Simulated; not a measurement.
**LiMg3 (Fm-3m): supercell folding check, by script**

A script is to give a supercell folding check; the system is LiMg3 (Fm-3m).

Program: an electronic-structure code, driven from Python. Level of theory: DFT PBEsol+D3(BJ) with three-body term, plane waves, PAW. These are calculated values, not measurements.

## Step 1: The structure

Symmetry: Fm-3m, No. 225, cubic system. Conventional cell: a = 6.967 Å, b = 6.967 Å, c = 6.967 Å, α = 90.00°, β = 90.00°, γ = 90.00°. Li (site symmetry m-3m) is surrounded by 8 Mg at 3.02 Å. Mg (site symmetry m-3m) has 8 Mg at 3.02 Å as nearest neighbours. Around Mg (site symmetry -43m) lie 4 Li at 3.02 Å and 4 Mg at 3.02 Å.

The script holds or builds the structure itself.

## Step 2: Script

Contents of fold.py:

```python
'''A supercell of LiMg3 must give the energy of the small cell.'''

import dft as az

VDW = 'd3bjatm'
OCCUPATIONS = 'Fermi-Dirac'
SIGMA = 0.1
N_EMPTY = 12


def main() -> None:
    crystal = (
        az.Lattice.of([0.0, 3.483685, 3.483685], [3.483685, 0.0, 3.483685], [3.483685, 3.483685, 0.0])
        .atom('Li', [0.5, 0.5, 0.5])
        .atom('Mg', [0.0, 0.0, 0.0])
        .atom('Mg', [0.25, 0.25, 0.25])
        .atom('Mg', [0.75, 0.75, 0.75])
    )

    # the mesh shrinks as the cell grows, so that all cells sample the same points
    mesh = (4, 4, 4)
    rows = []
    for repeats in [(1, 1, 1), (1, 2, 1), (2, 2, 1)]:
        base = (
            crystal.supercell(*repeats).calculation()
            .functional(az.Functional.PBESOL, dispersion=VDW)
            .basis(20 * az.Ha)
            .accuracy('low')
            .occupations(OCCUPATIONS, width=SIGMA)
            .scf(extra_bands=N_EMPTY, self_checks='low')
            .kpoints(*(k // n for k, n in zip(mesh, repeats)))
        )
        rep = base.run(threads=1).report
        n = len(rep['lattice']['sites'])
        rows.append((repeats, n, rep['free_energy_ev'] / n, rep['fermi_energy_ev'], rep['n_kpoints'], rep['n_symmetry_ops']))
    for row in rows:
        print('; '.join(f'{name} = {round(v, 4) if isinstance(v, float) else v}' for name, v in zip(['repeats', 'atoms', 'F/atom eV', 'Fermi level eV', 'k-points', 'symmetry operations'], row)))


if __name__ == '__main__':
    main()
```

## Step 3: What the engine is handed

The engine receives this input (first run):

```yaml
crystal:
  lattice:
    - [0.0, 3.483685, 3.483685]
    - [3.483685, 0.0, 3.483685]
    - [3.483685, 3.483685, 0.0]
  atoms:
    - { symbol: Li, position: [0.5, 0.5, 0.5] }
    - { symbol: Mg, position: [0.0, 0.0, 0.0] }
    - { symbol: Mg, position: [0.25, 0.25, 0.25] }
    - { symbol: Mg, position: [0.75, 0.75, 0.75] }
accuracy: low
basis:
  ecutwfc: 544.22772491976
kpoints:
  mp_grid:
    grid: [4, 4, 4]
hamiltonian:
  xc: pbesol
  dispersion: d3bjatm
scf:
  n_extra_bands: 12
  self_checks: low
  occupations:
    method: fermi_dirac
    width: 0.1
```

## Step 4: The run

Started as:

```console
python fold.py
```

Log:

```text
repeats = (1, 1, 1); atoms = 4; F/atom eV = -1485.0311; Fermi level eV = 5.1001; k-points = 8; symmetry operations = 48
repeats = (1, 2, 1); atoms = 8; F/atom eV = -1485.0311; Fermi level eV = 5.1001; k-points = 8; symmetry operations = 24
repeats = (2, 2, 1); atoms = 16; F/atom eV = -1485.0311; Fermi level eV = 5.1001; k-points = 8; symmetry operations = 32
```

Wall time 19 s (1 thread of Arm Neoverse V1, shared host); peak memory 0.74 GiB.

## Step 5: Inputs of later runs

The engine's inputs for the other runs:

Run 2, against run 1:

```diff
@@ -10,0 +11 @@
+  supercell: [1, 2, 1]
@@ -16 +17 @@
-    grid: [4, 4, 4]
+    grid: [4, 2, 4]
```

Run 3, against run 1:

```diff
@@ -10,0 +11 @@
+  supercell: [2, 2, 1]
@@ -16 +17 @@
-    grid: [4, 4, 4]
+    grid: [2, 2, 4]
```

## Step 6: What the script built

Run 3 starts from these 16 atoms:

```xyz
16
Lattice="0.000 6.967 6.967 6.967 0.000 6.967 3.484 3.484 0.000" Properties=species:S:1:pos:R:3 pbc="T T T"
Li    3.484    3.484    3.484
Mg    0.000    0.000    0.000
Mg    1.742    1.742    1.742
Mg    5.226    5.226    5.226
Li    6.967    3.484    6.967
Mg    3.484    0.000    3.484
Mg    5.226    1.742    5.226
Mg    8.709    5.226    8.709
Li    3.484    6.967    6.967
Mg    0.000    3.484    3.484
Mg    1.742    5.226    5.226
Mg    5.226    8.709    8.709
Li    6.967    6.967   10.451
Mg    3.484    3.484    6.967
Mg    5.226    5.226    8.709
Mg    8.709    8.709   12.193
```

Lines on the test bed's own set-up are left out of the output.

## Step 7: Run by run

From the records of these 3 runs:

```
run            system     k mesh  energy from run 1 (meV/atom)  SCF cycles  CPU time (s)
  1   LiMg3 (4 atoms)  [4, 4, 4]                          0.00           6           1.2
  2   LiMg3 (8 atoms)  [4, 2, 4]                          0.00           6           3.4
  3  LiMg3 (16 atoms)  [2, 2, 4]                          0.00           6            13
```

Energies are free energies F = E - TS of the smeared occupations. 

## Step 8: What came out

| quantity | value |
| --- | --- |
| runs compared | 3 |
| largest difference per atom | 0.000 meV |

**Reading.** Cells and meshes that sample the same points give the same energy per atom. The dearest, run 3 (LiMg3 (16 atoms)), took some 11 times as long as run 1 (LiMg3 (4 atoms)). Reading the output:
- For a metal this k-point mesh is coarse: on a finer one energies can move by several to tens of meV an atom and pressures by half a GPa or more, differences at one mesh by less.
- This cell is a computed structure, which may not be the phase found in nature.
- The count of operations in a supercell holds its pure translations too, and an uneven repeat can lower the point group.
